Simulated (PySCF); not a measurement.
# Th⁷⁸⁺, Pa⁷⁹⁺, U⁸⁰⁺: ionisation energies with spin-orbit coupling

Aim: the ionisation energy of these ions from differences of total energies, at each level of theory, and how far each lands from the tabulated value where there is one.

The numbers are computed with PySCF 2.14.0 (two-component X2C-1e, generalised determinants), except any that are marked as measured or tabulated.

## (1) What is computed

| Item | Value |
| --- | --- |
| Elements | thorium (Z = 90), protactinium (Z = 91), uranium (Z = 92) |
| Basis | one for each species, given in its step |
| Hamiltonian | two-component X2C-1e, Gaussian nucleus, no Breit or QED terms; spin-orbit coupling, run by run: off; screened by Boettger's factors |
| Core shells frozen in the correlated runs | 1s2 (for Th⁷⁸⁺) |
| State 1 | Th⁷⁸⁺: [Ne] 3s2 |
| State 2 | Pa⁷⁹⁺: [Ne] 3s2 |
| State 3 | U⁸⁰⁺: [Ne] 3s2 |
| Needed too, but not shown | Th⁷⁹⁺ [Ne] 3s1 (2S), Pa⁸⁰⁺ [Ne] 3s1 (2S), U⁸¹⁺ [Ne] 3s1 (2S) |
| Methods | GHF, GMP2 |

Outer shells as boxes (Hund's rule):

Th78+ [Ne] 3s2
```
[Ne] core
3s [↑↓]
```

Pa79+ [Ne] 3s2
```
[Ne] core
3s [↑↓]
```

U80+ [Ne] 3s2
```
[Ne] core
3s [↑↓]
```

All steps ran in one process of a driver on top of PySCF, which takes the settings above as its task.

The integrals over 107 functions and the set-up took 0.3 s of CPU time.

## (2) Th⁷⁸⁺: the ladder of methods

Basis: an uncontracted even-tempered set (17 s from 31 bohr⁻², ratio 2.4; 14 p from 41 bohr⁻², ratio 2.4; 4 d from 130 bohr⁻², ratio 2.6; 4 f from 200 bohr⁻², ratio 2.6).

GHF (spin-free):

The log of the run:

```text
cycle= 1 E= -18031.6333583060  delta_E= -1.8e+04  |FDS-SDF|= 0.0597
cycle= 2 E= -18031.6334602949  delta_E= -0.000102  |FDS-SDF|= 0.00226
cycle= 3 E= -18031.6334603756  delta_E= -8.07e-08  |FDS-SDF|= 1.83e-05
cycle= 4 E= -18031.6334603756  delta_E= -2.55e-11  |FDS-SDF|= 2.28e-07
```

It used 1.9 s of CPU time after the integrals (shared host).

Occupied spinors (without spin-orbit coupling the j labels only name the start):

```csv
spinor shell,electrons,mean energy (eV),weight of the nominal j,rms radius (bohr)
1s1/2,2,-118014.7,1.000,0.0158
2s1/2,2,-27887.0,1.000,0.0630
2p3/2,4,-24588.7,0.833,0.0591
2p1/2,2,-24588.7,0.667,0.0591
3s1/2,2,-11356.5,1.000,0.152
```

M_J = 0, ⟨J²⟩ = 0.000, ⟨L²⟩ = 0.000, ⟨S²⟩ = 0.000.

GMP2 (spin-free):

The driver printed no log here.

CPU time 0.94 s on a shared host, the integrals not counted.

With 10 electrons correlated and 44 very high virtual spinors dropped, the MP2 correlation energy is -0.49443 hartree. Largest pairs: 2p1/2-2p3/2 -0.1078, 2p3/2-2p3/2 -0.1064, 3s1/2-3s1/2 -0.0823, 2p3/2-3s1/2 -0.0503, 2p3/2-2s1/2 -0.0483.

GHF (screened spin-orbit):

The log of the run:

```text
cycle= 1 E= -18087.6944734715  delta_E= -1.81e+04  |FDS-SDF|= 1.08
cycle= 2 E= -18087.7108016075  delta_E= -0.0163  |FDS-SDF|= 0.0197
cycle= 3 E= -18087.7108090025  delta_E= -7.4e-06  |FDS-SDF|= 0.000126
cycle= 4 E= -18087.7108090029  delta_E= -3.6e-10  |FDS-SDF|= 2.41e-06
```

CPU time 1.9 s on a shared host, the integrals not counted.

Occupied spinors:

```csv
spinor shell,electrons,mean energy (eV),weight of the nominal j,rms radius (bohr)
1s1/2,2,-117964.2,1.000,0.0158
2s1/2,2,-27874.4,1.000,0.0630
2p1/2,2,-27187.3,1.000,0.0528
2p3/2,4,-23657.8,1.000,0.0616
3s1/2,2,-11354.2,1.000,0.152
```

M_J = 0, ⟨J²⟩ = 0.000, ⟨L²⟩ = 0.086, ⟨S²⟩ = 0.086.

GMP2 (screened spin-orbit):

The driver printed no log here.

CPU time 0.3 s on a shared host, the integrals not counted.

With 10 electrons correlated and 44 very high virtual spinors dropped, the MP2 correlation energy is -0.52862 hartree. Largest pairs: 3s1/2-3s1/2 -0.1153, 2p1/2-2p3/2 -0.1100, 2p3/2-2p3/2 -0.1026, 2p3/2-3s1/2 -0.0536, 2p3/2-2s1/2 -0.0472.

## (3) Pa⁷⁹⁺: the ladder of methods

Basis: an uncontracted even-tempered set (17 s from 32 bohr⁻², ratio 2.4; 15 p from 42 bohr⁻², ratio 2.4; 4 d from 130 bohr⁻², ratio 2.6; 4 f from 200 bohr⁻², ratio 2.6).

GHF (spin-free):

The log of the run:

```text
cycle= 1 E= -18500.5479176034  delta_E= -1.85e+04  |FDS-SDF|= 0.0624
cycle= 2 E= -18500.5480293929  delta_E= -0.000112  |FDS-SDF|= 0.00235
cycle= 3 E= -18500.5480294804  delta_E= -8.75e-08  |FDS-SDF|= 1.91e-05
cycle= 4 E= -18500.5480294804  delta_E= -2.18e-11  |FDS-SDF|= 2.33e-07
```

It used 2.1 s of CPU time after the integrals (shared host).

Occupied spinors (without spin-orbit coupling the j labels only name the start):

```csv
spinor shell,electrons,mean energy (eV),weight of the nominal j,rms radius (bohr)
1s1/2,2,-121153.1,1.000,0.0155
2s1/2,2,-28685.2,1.000,0.0619
2p1/2,2,-25221.7,0.724,0.0583
2p3/2,4,-25221.7,0.862,0.0583
3s1/2,2,-11676.9,1.000,0.149
```

M_J = 0, ⟨J²⟩ = 0.000, ⟨L²⟩ = 0.000, ⟨S²⟩ = 0.000.

GMP2 (spin-free):

No log was kept for this step.

CPU time 0.99 s on a shared host, the integrals not counted.

With 10 electrons correlated and 50 very high virtual spinors dropped, the MP2 correlation energy is -0.49596 hartree. Largest pairs: 2p1/2-2p3/2 -0.1318, 2p3/2-2p3/2 -0.0949, 3s1/2-3s1/2 -0.0818, 2p3/2-3s1/2 -0.0508, 2p3/2-2s1/2 -0.0486.

GHF (screened spin-orbit):

The log of the run:

```text
cycle= 1 E= -18561.1277047271  delta_E= -1.86e+04  |FDS-SDF|= 1.12
cycle= 2 E= -18561.1450822059  delta_E= -0.0174  |FDS-SDF|= 0.0201
cycle= 3 E= -18561.1450899185  delta_E= -7.71e-06  |FDS-SDF|= 0.000132
cycle= 4 E= -18561.1450899189  delta_E= -3.93e-10  |FDS-SDF|= 2.45e-06
```

It used 2.1 s of CPU time after the integrals (shared host).

Occupied spinors:

```csv
spinor shell,electrons,mean energy (eV),weight of the nominal j,rms radius (bohr)
1s1/2,2,-121098.9,1.000,0.0155
2s1/2,2,-28671.6,1.000,0.0620
2p1/2,2,-27971.5,1.000,0.0519
2p3/2,4,-24245.0,1.000,0.0609
3s1/2,2,-11674.5,1.000,0.149
```

M_J = 0, ⟨J²⟩ = 0.000, ⟨L²⟩ = 0.091, ⟨S²⟩ = 0.091.

GMP2 (screened spin-orbit):

The driver printed no log here.

CPU time 0.29 s on a shared host, the integrals not counted.

With 10 electrons correlated and 50 very high virtual spinors dropped, the MP2 correlation energy is -0.53139 hartree. Largest pairs: 3s1/2-3s1/2 -0.1159, 2p1/2-2p3/2 -0.1103, 2p3/2-2p3/2 -0.1028, 2p3/2-3s1/2 -0.0541, 2p3/2-2s1/2 -0.0474.

## (4) U⁸⁰⁺: the ladder of methods

Basis: an uncontracted even-tempered set (17 s from 33 bohr⁻², ratio 2.4; 15 p from 43 bohr⁻², ratio 2.4; 4 d from 140 bohr⁻², ratio 2.6; 4 f from 210 bohr⁻², ratio 2.6).

GHF (spin-free):

The log of the run:

```text
cycle= 1 E= -18977.7508752885  delta_E= -1.9e+04  |FDS-SDF|= 0.0661
cycle= 2 E= -18977.7509977784  delta_E= -0.000122  |FDS-SDF|= 0.00248
cycle= 3 E= -18977.7509978732  delta_E= -9.48e-08  |FDS-SDF|= 2.01e-05
cycle= 4 E= -18977.7509978732  delta_E= -1.46e-11  |FDS-SDF|= 2.42e-07
```

CPU time 2.1 s on a shared host, the integrals not counted.

Occupied spinors (without spin-orbit coupling the j labels only name the start):

```csv
spinor shell,electrons,mean energy (eV),weight of the nominal j,rms radius (bohr)
1s1/2,2,-124350.3,1.000,0.0153
2s1/2,2,-29500.3,1.000,0.0609
2p3/2,4,-25864.0,0.803,0.0575
2p1/2,2,-25864.0,0.606,0.0575
3s1/2,2,-12003.6,1.000,0.147
```

M_J = 0, ⟨J²⟩ = 0.000, ⟨L²⟩ = 0.000, ⟨S²⟩ = 0.000.

GMP2 (spin-free):

The driver printed no log here.

It used 1 s of CPU time after the integrals (shared host).

With 10 electrons correlated and 50 very high virtual spinors dropped, the MP2 correlation energy is -0.49642 hartree. Largest pairs: 2p1/2-2p3/2 -0.1374, 2p3/2-2p3/2 -0.0927, 3s1/2-3s1/2 -0.0801, 2p3/2-3s1/2 -0.0512, 2p3/2-2s1/2 -0.0489.

GHF (screened spin-orbit):

The log of the run:

```text
cycle= 1 E= -19043.1292252507  delta_E= -1.9e+04  |FDS-SDF|= 1.17
cycle= 2 E= -19043.1477060852  delta_E= -0.0185  |FDS-SDF|= 0.0209
cycle= 3 E= -19043.1477141258  delta_E= -8.04e-06  |FDS-SDF|= 0.00014
cycle= 4 E= -19043.1477141262  delta_E= -4.15e-10  |FDS-SDF|= 2.51e-06
```

CPU time 2.1 s on a shared host, the integrals not counted.

Occupied spinors:

```csv
spinor shell,electrons,mean energy (eV),weight of the nominal j,rms radius (bohr)
1s1/2,2,-124292.1,1.000,0.0153
2s1/2,2,-29485.7,1.000,0.0610
2p1/2,2,-28772.3,1.000,0.0510
2p3/2,4,-24839.8,1.000,0.0601
3s1/2,2,-12000.9,1.000,0.147
```

M_J = 0, ⟨J²⟩ = 0.000, ⟨L²⟩ = 0.096, ⟨S²⟩ = 0.096.

GMP2 (screened spin-orbit):

No log was kept for this step.

CPU time 0.3 s on a shared host, the integrals not counted.

With 10 electrons correlated and 50 very high virtual spinors dropped, the MP2 correlation energy is -0.53311 hartree. Largest pairs: 3s1/2-3s1/2 -0.1153, 2p1/2-2p3/2 -0.1107, 2p3/2-2p3/2 -0.1031, 2p3/2-3s1/2 -0.0546, 2p3/2-2s1/2 -0.0477.

## (5) Differences of total energies

Ionisation energy: Th⁷⁸⁺ [Ne] 3s2 → Th⁷⁹⁺ [Ne] 3s1 [3s1/2^1, M_J = 1/2].

```csv
method,value (eV),less the reference (eV)
GHF (spin-free),11356.2,+16.2
GMP2 (spin-free),11359.3,+19.3
GHF (screened spin-orbit),11353.9,+13.9
GMP2 (screened spin-orbit),11357.9,+17.9
```

Reference: 11340 ± 120 eV (theoretical estimate listed by NIST; NIST Atomic Spectra Database, ionization energies). For this ion Breit and QED terms and the two-electron picture change, all absent here, are large against electron correlation. The spin-free rows have the spin-orbit operator switched off.

Ionisation energy: Pa⁷⁹⁺ [Ne] 3s2 → Pa⁸⁰⁺ [Ne] 3s1 [3s1/2^1, M_J = 1/2].

```csv
method,value (eV),less the reference (eV)
GHF (spin-free),11676.6,+16.6
GMP2 (spin-free),11679.7,+19.7
GHF (screened spin-orbit),11674.2,+14.2
GMP2 (screened spin-orbit),11678.2,+18.2
```

Reference: 11660 ± 140 eV (theoretical estimate listed by NIST; NIST Atomic Spectra Database, ionization energies). For this ion Breit and QED terms and the two-electron picture change, all absent here, are large against electron correlation. The spin-free rows have the spin-orbit operator switched off.

Ionisation energy: U⁸⁰⁺ [Ne] 3s2 → U⁸¹⁺ [Ne] 3s1 [3s1/2^1, M_J = 1/2].

```csv
method,value (eV),less the reference (eV)
GHF (spin-free),12003.2,+13.2
GMP2 (spin-free),12006.3,+16.3
GHF (screened spin-orbit),12000.6,+10.6
GMP2 (screened spin-orbit),12004.6,+14.6
```

Reference: 11990 ± 150 eV (theoretical estimate listed by NIST; NIST Atomic Spectra Database, ionization energies). For this ion Breit and QED terms and the two-electron picture change, all absent here, are large against electron correlation. The spin-free rows have the spin-orbit operator switched off.

The differences also use runs on Th⁷⁹⁺ [Ne] 3s1 (2S), Pa⁸⁰⁺ [Ne] 3s1 (2S), U⁸¹⁺ [Ne] 3s1 (2S), which are not shown here.

## (6) Outcome

| quantity | value |
| --- | --- |
| ionisation energy, Th⁷⁸⁺ | GHF (spin-free) 11356.2, GMP2 (screened spin-orbit) 11357.9 eV; reference 11340 ± 120 |
| ionisation energy, Pa⁷⁹⁺ | GHF (spin-free) 11676.6, GMP2 (screened spin-orbit) 11678.2 eV; reference 11660 ± 140 |
| ionisation energy, U⁸⁰⁺ | GHF (spin-free) 12003.2, GMP2 (screened spin-orbit) 12004.6 eV; reference 11990 ± 150 |

In words: For the first difference the methods span 5.355 eV, from GHF (screened spin-orbit) (11353.9) to GMP2 (spin-free) (11359.3). The reference is uncertain or not like for like (spin-orbit coupling or other relativistic terms), so no ranking of close methods is drawn. Spin-orbit coupling moves the first difference by -1.362 eV at GMP2. The basis is finite, and no extrapolation was made.
